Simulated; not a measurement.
# Ta4Br: what a guessed cell relaxes into, part 3 of 3

The task: take a trial cell of Ta4Br to zero force and stress.

DFT PBE, scalar-relativistic, plane waves, PAW. Earlier steps stand in the parts before.

## (6) Full relaxation

The end of the coarse run is made exact in the group found at a tolerance of 0.06 Å and reduced to its primitive cell.

The input, input.yaml:

```yaml
crystal:
  lattice:
    - [-2.5126106549, 2.5126106549, 3.8814960002]
    - [2.5126106549, -2.5126106549, 3.8814960002]
    - [2.5126106549, 2.5126106549, -3.8814960002]
  atoms:
    - { symbol: Ta, position: [0.6836004515, 0.6836004515, 0.0] }
    - { symbol: Ta, position: [0.5, 0.0, 0.5] }
    - { symbol: Ta, position: [0.0, 0.5, 0.5] }
    - { symbol: Ta, position: [0.3163995485, 0.3163995485, 0.0] }
    - { symbol: Br, position: [0.0, 0.0, 0.0] }
basis:
  ecutwfc: 420
kpoints:
  mp_grid: { grid: [10, 10, 10] }
hamiltonian:
  xc: pbe
scf:
  occupations: { method: gaussian, width: 0.1 }
output:
  forces: true
  stress: true
  eigenvalues: true
relax:
  adjacent_minimum: "off"
  f_tol: 0.01
  max_steps: 80
  cell: { stress_tol: 0.05 }
```

Started as:

```bash
> dft run input.yaml --threads 1 --pin off --max-ram 2560MiB --backend cpu --events-out ev --progress --plain --runs-dir out
```

What it wrote:

```text
Warning: RAYON_NUM_THREADS=1 ignored (pool sized by the plan → 1); use --threads N
Engine: dft, aarch64-unknown-linux-gnu
Pseudopotentials: kind: paw
Pseudopotential: Ta, paw, valence charge 13, recommended cutoff 420 eV (normal), Ta.paw
Pseudopotential: Br, paw, valence charge 7, recommended cutoff 420 eV (normal), Br.paw
Functional definition: PBE
  parameter kappa = 0.804
  parameter beta = 0.06672455060314922
  exchange = pbe_x(kappa = kappa, mu = beta*pi^2/3)
  correlation = pbe_c(beta = beta)
Crystal: 5 atoms, lattice volume = 98.019 Å³
Basis set: ecut = 420 eV, 1921 PW (Γ), exchange–correlation on 72×72×72 points (8 copies of the dense FFT grid, shifted against one another)
Bands: 36, of which v1, the nominal top of the filled ones, is band 30 counted from 1 (29 counted from 0)
Symmetry: 16 space group operations
Space group: I4/mmm (ITA 139), of the structure as read, at distance tolerance 4.6e-5 Å
k-points: 102 of 1000
Non-local potential: Ta, projectors of the file, l = 0: 3, l = 1: 2, l = 2: 2, l = 3: 1
Non-local potential: Br, projectors of the file, l = 0: 2, l = 1: 2, l = 2: 2
PAW form: soft (Blöchl's): semilocal exchange-correlation on the pseudo side does not see the compensation charge
PAW one-centre angular grid: Ta, 590 points (default); XC on 64 Gauss nodes
PAW one-centre angular grid: Br, 110 points (default); XC on 64 Gauss nodes
Initial density: superposition of atomic densities (neutral atoms: chi_scale 0, normalization atom), corrected by the library's trained network
Initial wavefunctions: pseudopotential atomic-orbital guess
Functional: x = pbe(κ = 0.804, μ = 0.2195149727645171), c = pbe(β = 0.06672455060314922)
SCF iter   1: F=—  HF=-42507.950037 eV  |F-HF|=—  |Δ(HF+E_count)|=         —  Δρ=5.48e-3  dr2=1.42e-2  ethr=1.77e-3  ⟨swp⟩=6.3  Hψ=15698  notcnv=0
preconditioner: auto → Kerker (q_TF=auto, 2.507 Å⁻¹)  [metal: Δε(μ)=0.002 eV  Ē_g=5.107 eV  σ=0.100 eV  W_gap=0.01  n_scr=26 (ndim 8)  ℏωp=18.8 eV  f_vac=0.000  D(μ)=4.97/eV (n_scr^D=58)]
SCF iter   2: F=—  HF=-42507.949877 eV  |F-HF|=—  |Δ(HF+E_count)|=   1.60e-4  Δρ=3.24e-3  dr2=5.75e-3  ethr=2.40e-5  ⟨swp⟩=2.0  Hψ=5542  notcnv=0
SCF iter   3: F=—  HF=-42507.949574 eV  |F-HF|=—  |Δ(HF+E_count)|=   3.03e-4  Δρ=3.20e-4  dr2=1.02e-4  ethr=9.74e-6  ⟨swp⟩=2.0  Hψ=4691  notcnv=0
SCF iter   4: F=—  HF=-42507.949555 eV  |F-HF|=—  |Δ(HF+E_count)|=   1.98e-5  Δρ=1.14e-4  dr2=1.82e-5  ethr=1.73e-7  ⟨swp⟩=2.0  Hψ=4495  notcnv=0
SCF iter   5: F=—  HF=-42507.949549 eV  |F-HF|=—  |Δ(HF+E_count)|=   5.21e-6  Δρ=2.40e-5  dr2=5.99e-7  ethr=3.08e-8  ⟨swp⟩=2.0  Hψ=4743  notcnv=0
SCF iter   6: F=-42507.949549 eV  HF=-42507.949549 eV  |F-HF|=1.80e-8  |Δ(HF+E_count)|=   7.13e-8  Δρ=5.82e-6  dr2=3.64e-8  ethr=1.69e-10  ⟨swp⟩=9.7  Hψ=16903  notcnv=0
SCF 1 converged in 6 iterations: F = -42507.949549 eV  dr2 = 3.64e-8
relax step   1: F+E_penalty+E_count = -42507.94954935 eV  Δ(F+E_penalty+E_count) = +0.000e0 eV  max|allowed force component| = 4.521e-2 eV/Å  Δτ_max = 0.0000 Å  P = -0.031 GPa  Ω = 98.019 Å³  (6 SCF iters, dr2 threshold 1.00e-7 eV, accepted)
Crystal: 5 atoms, lattice volume = 98.098 Å³
Initial density: handed on by an earlier stage of this run
Initial wavefunctions: those handed on with the density
iter 1 solved again at ethr=5.05e-6 eV; its pass at ethr=3.10e-3 eV (dr2=2.98e-3 eV) is discarded
SCF iter   1: F=—  HF=-42507.949921 eV  |F-HF|=—  |Δ(HF+E_count)|=         —  Δρ=1.19e-3  dr2=2.83e-3  ethr=5.05e-6  ⟨swp⟩=2.1  Hψ=17996  notcnv=0
preconditioner: auto → Kerker (q_TF=auto, 2.507 Å⁻¹)  [metal: Δε(μ)=0.004 eV  Ē_g=5.105 eV  σ=0.100 eV  W_gap=0.02  n_scr=26 (ndim 8)  ℏωp=18.7 eV  f_vac=0.000  D(μ)=4.95/eV (n_scr^D=58)]
SCF iter   2: F=—  HF=-42507.949539 eV  |F-HF|=—  |Δ(HF+E_count)|=   3.82e-4  Δρ=6.31e-4  dr2=7.27e-4  ethr=4.79e-6  ⟨swp⟩=1.5  Hψ=3774  notcnv=0
SCF iter   3: F=—  HF=-42507.949358 eV  |F-HF|=—  |Δ(HF+E_count)|=   1.82e-4  Δρ=1.31e-4  dr2=3.79e-5  ethr=1.23e-6  ⟨swp⟩=2.0  Hψ=4548  notcnv=0
SCF iter   4: F=—  HF=-42507.949346 eV  |F-HF|=—  |Δ(HF+E_count)|=   1.14e-5  Δρ=2.73e-5  dr2=1.17e-6  ethr=6.43e-8  ⟨swp⟩=2.0  Hψ=4862  notcnv=0
iter 5 did not close the SCF: its close was put off for the readings that it lacked (scf_convergence_deferred on its scf_iter line)
SCF iter   5: F=-42507.949346 eV  HF=-42507.949346 eV  |F-HF|=3.27e-9  |Δ(HF+E_count)|=   1.88e-7  Δρ=3.95e-6  dr2=1.13e-8  ethr=1.98e-9  ⟨swp⟩=2.0  Hψ=4914  notcnv=0
SCF iter   6: F=-42507.949346 eV  HF=-42507.949346 eV  |F-HF|=2.84e-10  |Δ(HF+E_count)|=   3.09e-9  Δρ=7.62e-7  dr2=6.60e-10  ethr=1.92e-11  ⟨swp⟩=3.4  Hψ=15380  notcnv=0
SCF 2 converged in 6 iterations: F = -42507.949346 eV  dr2 = 6.60e-10
relax step   2: F+E_penalty+E_count = -42507.94934615 eV  Δ(F+E_penalty+E_count) = +2.032e-4 eV  max|allowed force component| = 8.587e-2 eV/Å  Δτ_max = 0.0102 Å  P = -0.407 GPa  Ω = 98.098 Å³  energy of the carried Pulay correction = -2.249e-5 eV  (6 SCF iters, dr2 threshold 2.22e-7 eV, rejected (line search))
Crystal: 5 atoms, lattice volume = 97.778 Å³
iter 1 solved again at ethr=2.26e-6 eV; its pass at ethr=3.10e-3 eV (dr2=1.33e-3 eV) is discarded
SCF iter   1: F=—  HF=-42507.950397 eV  |F-HF|=—  |Δ(HF+E_count)|=         —  Δρ=7.23e-4  dr2=1.31e-3  ethr=2.26e-6  ⟨swp⟩=2.0  Hψ=17776  notcnv=0
preconditioner: auto → Kerker (q_TF=auto, 2.508 Å⁻¹)  [metal: Δε(μ)=0.008 eV  Ē_g=5.116 eV  σ=0.100 eV  W_gap=0.05  n_scr=26 (ndim 8)  ℏωp=18.8 eV  f_vac=0.000  D(μ)=4.93/eV (n_scr^D=58)]
SCF iter   2: F=—  HF=-42507.950200 eV  |F-HF|=—  |Δ(HF+E_count)|=   1.97e-4  Δρ=3.94e-4  dr2=3.89e-4  ethr=2.22e-6  ⟨swp⟩=1.4  Hψ=3710  notcnv=0
SCF iter   3: F=—  HF=-42507.950090 eV  |F-HF|=—  |Δ(HF+E_count)|=   1.10e-4  Δρ=8.20e-5  dr2=1.74e-5  ethr=6.60e-7  ⟨swp⟩=2.0  Hψ=4667  notcnv=0
SCF iter   4: F=—  HF=-42507.950086 eV  |F-HF|=—  |Δ(HF+E_count)|=   3.89e-6  Δρ=1.76e-5  dr2=3.91e-7  ethr=2.95e-8  ⟨swp⟩=2.0  Hψ=4905  notcnv=0
SCF iter   5: F=—  HF=-42507.950086 eV  |F-HF|=—  |Δ(HF+E_count)|=   8.05e-7  Δρ=2.94e-6  dr2=7.59e-9  ethr=6.63e-10  ⟨swp⟩=2.0  Hψ=4986  notcnv=0
SCF iter   6: F=—  HF=-42507.950086 eV  |F-HF|=—  |Δ(HF+E_count)|=   1.29e-9  Δρ=5.40e-7  dr2=2.88e-10  ethr=1.29e-11  ⟨swp⟩=2.0  Hψ=6273  notcnv=0
SCF iter   7: F=-42507.950086 eV  HF=-42507.950086 eV  |F-HF|=2.91e-11  |Δ(HF+E_count)|=  1.46e-11  Δρ=9.11e-8  dr2=8.03e-12  ethr=1.00e-12  ⟨swp⟩=5.8  Hψ=14702  notcnv=0
SCF 3 converged in 7 iterations: F = -42507.950086 eV  dr2 = 8.03e-12
relax step   3: F+E_penalty+E_count = -42507.95008566 eV  Δ(F+E_penalty+E_count) = -5.363e-4 eV  max|allowed force component| = 6.907e-3 eV/Å  Δτ_max = 0.0047 Å  P = +0.240 GPa  Ω = 97.778 Å³  energy of the carried Pulay correction = +6.875e-5 eV  (7 SCF iters, accepted)
Crystal: 5 atoms, lattice volume = 97.949 Å³
iter 1 solved again at ethr=1.31e-7 eV; its pass at ethr=3.10e-3 eV (dr2=7.75e-5 eV) is discarded
SCF iter   1: F=—  HF=-42507.950159 eV  |F-HF|=—  |Δ(HF+E_count)|=         —  Δρ=1.61e-4  dr2=7.77e-5  ethr=1.31e-7  ⟨swp⟩=2.0  Hψ=17780  notcnv=0
preconditioner: auto → Kerker (q_TF=auto, 2.507 Å⁻¹)  [metal: Δε(μ)=0.011 eV  Ē_g=5.111 eV  σ=0.100 eV  W_gap=0.06  n_scr=26 (ndim 8)  ℏωp=18.8 eV  f_vac=0.000  D(μ)=4.94/eV (n_scr^D=58)]
SCF iter   2: F=—  HF=-42507.950149 eV  |F-HF|=—  |Δ(HF+E_count)|=   1.06e-5  Δρ=8.57e-5  dr2=2.18e-5  ethr=1.31e-7  ⟨swp⟩=1.1  Hψ=3688  notcnv=0
SCF iter   3: F=—  HF=-42507.950143 eV  |F-HF|=—  |Δ(HF+E_count)|=   6.04e-6  Δρ=1.87e-5  dr2=9.26e-7  ethr=3.70e-8  ⟨swp⟩=2.0  Hψ=4937  notcnv=0
iter 4 did not close the SCF: its close was put off for the readings that it lacked (scf_convergence_deferred on its scf_iter line)
SCF iter   4: F=-42507.950142 eV  HF=-42507.950142 eV  |F-HF|=2.14e-8  |Δ(HF+E_count)|=   2.66e-7  Δρ=4.41e-6  dr2=2.95e-8  ethr=1.57e-9  ⟨swp⟩=2.0  Hψ=4976  notcnv=0
iter 5 did not close the SCF: its close was put off for the readings that it lacked (scf_convergence_deferred on its scf_iter line)
SCF iter   5: F=-42507.950142 eV  HF=-42507.950142 eV  |F-HF|=1.67e-10  |Δ(HF+E_count)|=   3.15e-9  Δρ=6.55e-7  dr2=4.47e-10  ethr=5.00e-11  ⟨swp⟩=2.0  Hψ=4981  notcnv=0
SCF iter   6: F=-42507.950142 eV  HF=-42507.950142 eV  |F-HF|=0.00e0  |Δ(HF+E_count)|=  1.02e-10  Δρ=1.15e-7  dr2=1.48e-11  ethr=1.00e-12  ⟨swp⟩=1.1  Hψ=9049  notcnv=0
SCF 4 converged in 6 iterations: F = -42507.950142 eV  dr2 = 1.48e-11
relax step   4: F+E_penalty+E_count = -42507.95014231 eV  Δ(F+E_penalty+E_count) = -5.665e-5 eV  max|allowed force component| = 3.362e-3 eV/Å  Δτ_max = 0.0003 Å  P = -0.051 GPa  Ω = 97.949 Å³  energy of the carried Pulay correction = +1.988e-5 eV  (6 SCF iters, dr2 threshold 2.11e-7 eV, accepted)
Crystal: 5 atoms, lattice volume = 97.921 Å³
iter 1 solved again at ethr=8.00e-9 eV; its pass at ethr=3.10e-3 eV (dr2=4.72e-6 eV) is discarded
SCF iter   1: F=—  HF=-42507.950157 eV  |F-HF|=—  |Δ(HF+E_count)|=         —  Δρ=4.18e-5  dr2=4.71e-6  ethr=8.00e-9  ⟨swp⟩=2.0  Hψ=17770  notcnv=0
preconditioner: auto → Kerker (q_TF=auto, 2.507 Å⁻¹)  [metal: Δε(μ)=0.009 eV  Ē_g=5.111 eV  σ=0.100 eV  W_gap=0.05  n_scr=26 (ndim 8)  ℏωp=18.8 eV  f_vac=0.000  D(μ)=4.94/eV (n_scr^D=58)]
SCF iter   2: F=—  HF=-42507.950157 eV  |F-HF|=—  |Δ(HF+E_count)|=   1.41e-7  Δρ=2.17e-5  dr2=1.23e-6  ethr=7.98e-9  ⟨swp⟩=1.3  Hψ=3716  notcnv=0
SCF iter   3: F=—  HF=-42507.950156 eV  |F-HF|=—  |Δ(HF+E_count)|=   3.22e-7  Δρ=4.81e-6  dr2=5.90e-8  ethr=2.09e-9  ⟨swp⟩=2.0  Hψ=4699  notcnv=0
iter 4 did not close the SCF: its close was put off for the readings that it lacked (scf_convergence_deferred on its scf_iter line)
SCF iter   4: F=-42507.950156 eV  HF=-42507.950156 eV  |F-HF|=1.52e-9  |Δ(HF+E_count)|=   1.86e-8  Δρ=1.07e-6  dr2=1.99e-9  ethr=1.00e-10  ⟨swp⟩=2.0  Hψ=4939  notcnv=0
iter 5 did not close the SCF: its close was put off for the readings that it lacked (scf_convergence_deferred on its scf_iter line)
SCF iter   5: F=-42507.950156 eV  HF=-42507.950156 eV  |F-HF|=3.64e-11  |Δ(HF+E_count)|=  2.26e-10  Δρ=1.78e-7  dr2=3.84e-11  ethr=3.38e-12  ⟨swp⟩=2.0  Hψ=4930  notcnv=0
SCF iter   6: F=-42507.950156 eV  HF=-42507.950156 eV  |F-HF|=2.18e-11  |Δ(HF+E_count)|=  2.18e-11  Δρ=3.43e-8  dr2=1.48e-12  ethr=1.00e-12  ⟨swp⟩=2.0  Hψ=9069  notcnv=0
SCF 5 converged in 6 iterations: F = -42507.950156 eV  dr2 = 1.48e-12
relax step   5: F+E_penalty+E_count = -42507.95015643 eV  Δ(F+E_penalty+E_count) = -1.412e-5 eV  max|allowed force component| = 1.887e-5 eV/Å  Δτ_max = 0.0002 Å  P = -0.000 GPa  Ω = 97.921 Å³  energy of the carried Pulay correction = +2.787e-5 eV  (6 SCF iters, dr2 threshold 1.26e-8 eV, accepted)
Initial wavefunctions: pseudopotential atomic-orbital guess (no wavefunctions were taken with the density)
iter 1 solved again at ethr=1.33e-7 eV; its pass at ethr=3.10e-3 eV (dr2=7.85e-5 eV) is discarded
SCF iter   1: F=—  HF=-42507.950134 eV  |F-HF|=—  |Δ(HF+E_count)|=         —  Δρ=5.85e-6  dr2=2.42e-9  ethr=1.33e-7  ⟨swp⟩=4.0  Hψ=26304  notcnv=0
eigensolver tolerance schedule: the retry pair's looser diagonalisation over-reported the residual by 32352.00 of it (diagonalisation noise at an unbounded share of the residual, at the tolerance the schedule requests for it); recorded, not acted on — ethr = c·dr2/N_el stays at c = 1.0e-1
SCF iter   2: F=—  HF=-42507.950135 eV  |F-HF|=—  |Δ(HF+E_count)|=   1.34e-6  Δρ=2.97e-6  dr2=5.59e-10  ethr=4.11e-12  ⟨swp⟩=4.0  Hψ=10679  notcnv=0
iter 3 did not close the SCF: its close was put off for the readings that it lacked (scf_convergence_deferred on its scf_iter line)
SCF iter   3: F=-42507.950135 eV  HF=-42507.950135 eV  |F-HF|=7.93e-10  |Δ(HF+E_count)|=   1.13e-8  Δρ=8.04e-7  dr2=4.27e-11  ethr=1.00e-12  ⟨swp⟩=2.4  Hψ=5707  notcnv=0
iter 4 did not close the SCF: its close was put off for the readings that it lacked (scf_convergence_deferred on its scf_iter line)
SCF iter   4: F=-42507.950135 eV  HF=-42507.950135 eV  |F-HF|=7.28e-12  |Δ(HF+E_count)|=  8.08e-10  Δρ=4.85e-8  dr2=8.93e-13  ethr=1.00e-12  ⟨swp⟩=1.0  Hψ=3672  notcnv=0
iter 5 did not close the SCF: its close was put off for the readings that it lacked (scf_convergence_deferred on its scf_iter line)
SCF iter   5: F=-42507.950135 eV  HF=-42507.950135 eV  |F-HF|=7.28e-12  |Δ(HF+E_count)|=    0.00e0  Δρ=9.79e-9  dr2=4.10e-14  ethr=1.00e-12  ⟨swp⟩=1.0  Hψ=3672  notcnv=0
iter 6 did not close the SCF: its close was put off for the readings that it lacked (scf_convergence_deferred on its scf_iter line)
SCF iter   6: F=-42507.950135 eV  HF=-42507.950135 eV  |F-HF|=7.28e-12  |Δ(HF+E_count)|=  1.46e-11  Δρ=3.75e-9  dr2=1.03e-14  ethr=1.00e-12  ⟨swp⟩=1.0  Hψ=3672  notcnv=0
SCF iter   7: F=-42507.950135 eV  HF=-42507.950135 eV  |F-HF|=7.28e-12  |Δ(HF+E_count)|=  7.28e-12  Δρ=1.50e-9  dr2=1.08e-15  ethr=1.00e-12  ⟨swp⟩=2.5  Hψ=9234  notcnv=0
SCF 6 converged in 7 iterations: F = -42507.950135 eV  dr2 = 1.08e-15
relax step   6: F+E_penalty+E_count = -42507.95013499 eV  Δ(F+E_penalty+E_count) = +2.145e-5 eV  max|allowed force component| = 1.017e-5 eV/Å  Δτ_max = 0.0000 Å  P = -0.000 GPa  Ω = 97.921 Å³  stress off target by 1.16e-3 GPa  SCF on the basis re-selected at this cell (its energy is not comparable with the rows above)  (7 SCF iters)
basis re-selected at this cell: Δ(F+E_penalty+E_count) = +2.145e-5 eV, ΔP = -0.000 GPa vs the last step (what re-selecting the basis moved, of the pressure what is left beyond the Pulay correction that the steps carried, after the strain that the cell walked since its last selection, with what the two solves' SCF thresholds leave and, on support functions, any second-order correction that the steps lacked; it is no measure of the basis error at this ecutwfc). This SCF's stress stands 1.16e-3 GPa from its target on what of the cell is left free (relax.cell.stress_tol is 5.00e-2 GPa) and its largest allowed force component is 1.02e-5 eV/Å (relax.f_tol is 1.00e-2 eV/Å): within both
SCF converged after 7 iterations
Free energy (F): -42507.950135 eV
Harris-Foulkes:  -42507.950135 eV  (|F-HF|=7.28e-12)
Internal energy: -42507.925444 eV  (E = F + TS)
E sigma→0 (E₀):  -42507.937789 eV
Entropy (-TS):   -0.024691 eV (-4.938 meV/atom)
Fermi energy:    16.455241 eV
--- Per-component energies (eV) ---
  E_band       = -537.593768
  E_kinetic    = 1598.045068
  E_local      = -2826.373618  (includes V_loc(G=0)·N_el)
  E_nonlocal   = 129.372166
  E_hartree    = 971.303747
  E_xc         = -1137.075852
  E_vxc        = -918.455121  (∫ρ·V_xc dr)
  E_paw        = -35832.982655  (= ΣΔE_a)
  E_vpaw       = -462.790295  (= ΣTr[D̂ρ^β])
  E_aug_tail   = 0.000538  (compensation charges beyond the density's cutoff)
  E_ewald      = -5410.214838
  E_smearing   = -0.024691  (= −TS)
  E_closure    = -0.000000  (closes the sum)
  Σ components = -42507.950135   (vs F -42507.950135, Δ=0.00e0)
--- Forces (eV/Å), atoms counted from 1 ---
  atom   1  Ta     0.00000000     0.00000000    -0.00001017
  atom   2  Ta     0.00000000     0.00000000     0.00000000
  atom   3  Ta     0.00000000     0.00000000     0.00000000
  atom   4  Ta     0.00000000     0.00000000     0.00001017
  atom   5  Br    -0.00000000     0.00000000    -0.00000000
  max |Σ_I F_I| component: 2.08e-17 eV/Å
--- Stress (GPa, compression-positive) ---
       -0.001163      -0.000000       0.000000
       -0.000000      -0.001163      -0.000000
       -0.000000      -0.000000       0.001030
  P = ⅓ Tr σ = -0.0004 GPa (-0.004 kbar)
--- Band table (eV; the first three rows and the last of 102) ---
  k-point 0: bands = ["-51.7791", "-51.7612", "-51.5818", "-51.5669", "-18.6948", "-18.6948", "-18.4547", "-18.4169", "-18.4169", "-18.2783", "-18.1536", "-18.0416", "-18.0416", "-17.9330", "-17.7148", "-17.7148", "-3.4150", "8.3383", "8.9640", "8.9640", "10.0971", "12.4368", "13.5815", "14.0160", "14.0160", "15.1248", "15.3537", "16.2101", "16.2101", "16.4932", "16.4932", "16.6432", "16.8395", "18.6172", "18.9404", "18.9776"]
  k-point 1: bands = ["-51.7778", "-51.7615", "-51.5827", "-51.5670", "-18.7109", "-18.6857", "-18.5054", "-18.3991", "-18.3533", "-18.2796", "-18.1992", "-18.0381", "-17.9962", "-17.9291", "-17.7319", "-17.7301", "-3.3544", "8.2868", "8.6768", "8.7112", "10.3584", "12.6255", "13.6356", "13.9231", "14.0923", "15.0143", "15.0566", "15.7319", "16.3329", "16.5320", "16.7104", "17.1997", "17.2160", "18.7110", "18.8151", "18.9344"]
  k-point 2: bands = ["-51.7743", "-51.7623", "-51.5852", "-51.5674", "-18.7496", "-18.6627", "-18.5566", "-18.3465", "-18.2803", "-18.2699", "-18.2686", "-18.0377", "-17.9276", "-17.9128", "-17.7783", "-17.7749", "-3.1921", "8.1210", "8.1369", "8.1507", "10.9169", "13.0443", "13.7128", "13.8201", "14.3037", "14.4312", "14.9540", "15.3084", "16.0599", "16.8849", "17.2170", "17.7482", "18.2922", "18.5337", "18.7550", "18.7803"]
  k-point 101: bands = ["-51.7755", "-51.7618", "-51.5822", "-51.5696", "-18.7249", "-18.7249", "-18.4587", "-18.4223", "-18.4223", "-18.2007", "-18.1234", "-18.0433", "-17.9936", "-17.9936", "-17.7252", "-17.7252", "-3.3553", "7.9721", "9.0441", "9.0441", "11.5286", "12.7848", "13.4461", "13.4539", "14.3238", "14.3238", "15.8532", "15.9074", "15.9074", "15.9546", "16.0364", "16.8622", "16.8622", "18.0249", "18.2114", "18.2730"]
--- Relaxed structure (5 steps of the walk, 4 accepted, 1 SCFs on fresh bases) ---
  F+E_penalty+E_count = -42507.95013499 eV   max|allowed force component| = 1.017e-5 eV/Å   (the final SCF, on the basis selected at the relaxed cell)
  cell:  # Å, volume = 97.9210 Å³
    - [-2.5088167331398377, 2.5088167331398377, 3.8893576072083365]
    - [2.5088167331398377, -2.5088167331398377, 3.8893576072083365]
    - [2.5088167331398377, 2.5088167331398377, -3.8893576072083365]
  atoms:
    - { symbol: Ta, position: [0.6842157372813973, 0.6842157372813973, 3.701151351906533e-35] }
    - { symbol: Ta, position: [0.5, 1.3966292538104675e-21, 0.5] }
    - { symbol: Ta, position: [1.3966292538104351e-21, 0.5, 0.5] }
    - { symbol: Ta, position: [0.3157842627186025, 0.3157842627186025, 2.3646246474935673e-35] }
    - { symbol: Br, position: [1.3966292538104208e-21, 1.3966292538104285e-21, -2.0360302957412233e-35] }
```

It took 94 s on 1 thread of Arm Neoverse V2, shared host; peak memory 0.54 GiB.

Relaxation path:

| step | energy from step 1 (eV/cell) | largest force component (eV/Å) | pressure (GPa) | volume (Å³) |
| --- | --- | --- | --- | --- |
| 1 | 0.0000 | 0.0452 | -0.03 | 98.02 |
| 2 | 0.0002 | 0.0859 | -0.41 | 98.10 |
| 3 | -0.0005 | 0.0069 | 0.24 | 97.78 |
| 4 | -0.0006 | 0.0034 | -0.05 | 97.95 |
| 5 | -0.0006 | 0.0000 | 0.00 | 97.92 |
| 6 | -0.0006 | 0.0000 | 0.00 | 97.92 |

Step 1 is the start. Step 6 repeats the geometry before it on a plane-wave basis chosen anew for that cell, so its energy need not be comparable with the rows above. Step 2 was tried and not accepted.

Lengths and angles in the start's conventional setting:

|  | before | after | change |
| --- | --- | --- | --- |
| a (Å) | 5.025 | 5.018 | -0.2 % |
| b (Å) | 5.025 | 5.018 | -0.2 % |
| c (Å) | 7.763 | 7.779 | +0.2 % |
| volume (Å³/atom) | 19.60 | 19.58 | -0.1 % |
| shortest distance (Å) | 2.456 | 2.456 | 0.0 % |
| space group (0.01 Å) | I4/mmm | I4/mmm | same |

The run keeps the 16 symmetry operations of the start, so it could not have lowered the symmetry.

## (7) Variant: occupations.method methfessel_paxton

input.yaml, as its differences from that of step 6:

```diff
@@ -18,7 +18,7 @@
 scf:
-  occupations: { method: gaussian, width: 0.1 }
+  occupations: { method: methfessel_paxton, width: 0.1 }
 output:
   forces: true
+  eigenvalues: true
   stress: true
-  eigenvalues: true
 relax:
```

Started as:

```bash
> dft run input.yaml --threads 1 --pin off --max-ram 2560MiB --backend cpu --events-out ev --progress --plain --runs-dir out
```

What it wrote (excerpt; [...] marks lines left out):

```text
Warning: RAYON_NUM_THREADS=1 ignored (pool sized by the plan → 1); use --threads N
[...]
Pseudopotentials: kind: paw
Pseudopotential: Ta, paw, valence charge 13, recommended cutoff 420 eV (normal), Ta.paw
Pseudopotential: Br, paw, valence charge 7, recommended cutoff 420 eV (normal), Br.paw
Functional definition: PBE
[...]
Crystal: 5 atoms, lattice volume = 98.019 Å³
[...]
    - [2.5084169055140673, -2.5084169055140673, 3.88971182752168]
    - [2.5084169055140673, 2.5084169055140673, -3.88971182752168]
  atoms:
    - { symbol: Ta, position: [0.6842216606227227, 0.6842216606227227, 1.2748704014201921e-34] }
    - { symbol: Ta, position: [0.5, 2.522703085138553e-35, 0.5] }
    - { symbol: Ta, position: [2.912846320305531e-35, 0.5, 0.5] }
    - { symbol: Ta, position: [0.31577833937727756, 0.31577833937727756, 6.439260233552683e-35] }
    - { symbol: Br, position: [1.0419684454675668e-35, 6.826689815132337e-36, 1.7246374269808004e-35] }
```

Run time: 87 s. Hardware: 1 thread of Arm Neoverse V2, shared host; peak memory 0.54 GiB.

```csv
run,ending,energy change,pressure (GPa),gap (eV),force (eV/Å),cycles,time
step 6,converged,0,0.0,0.00,0.00,-,94 s
variant,converged,+0.1 meV/atom (σ→0),0.0,0.00,0.00,30,87 s
```

Changing the smearing hardly moves the energy: +0.1 meV/atom.

## (8) Results

What follows sums up all 3 parts. Changes of volume or cell count from the first structure of part 1.

| quantity | value |
| --- | --- |
| symmetry at the end (tolerance 0.05 Å) | space group I4/mmm (No. 139) |
| conventional cell | a = 5.018 Å, b = 5.018 Å, c = 7.779 Å, α = 90.00°, β = 90.00°, γ = 90.00° |
| volume | 19.58 Å³/atom |
| energy over the elements | +0.85 eV/atom |
| gap on the mesh | none (metal) |

**Reading.** The space group I4/mmm (No. 139) is kept, and the volume per atom grows by 11.3 % from the first guess. The formation energy is positive, so the separate elements lie lower. No finished test with a distortion of lower symmetry is shown, so the end may be a saddle point. The runs treat Ta without spin-orbit coupling. A spin-polarised run here lost its starting moments, which speaks against magnetism, though one start doesn't rule it out. Other magnetic orders were not searched.
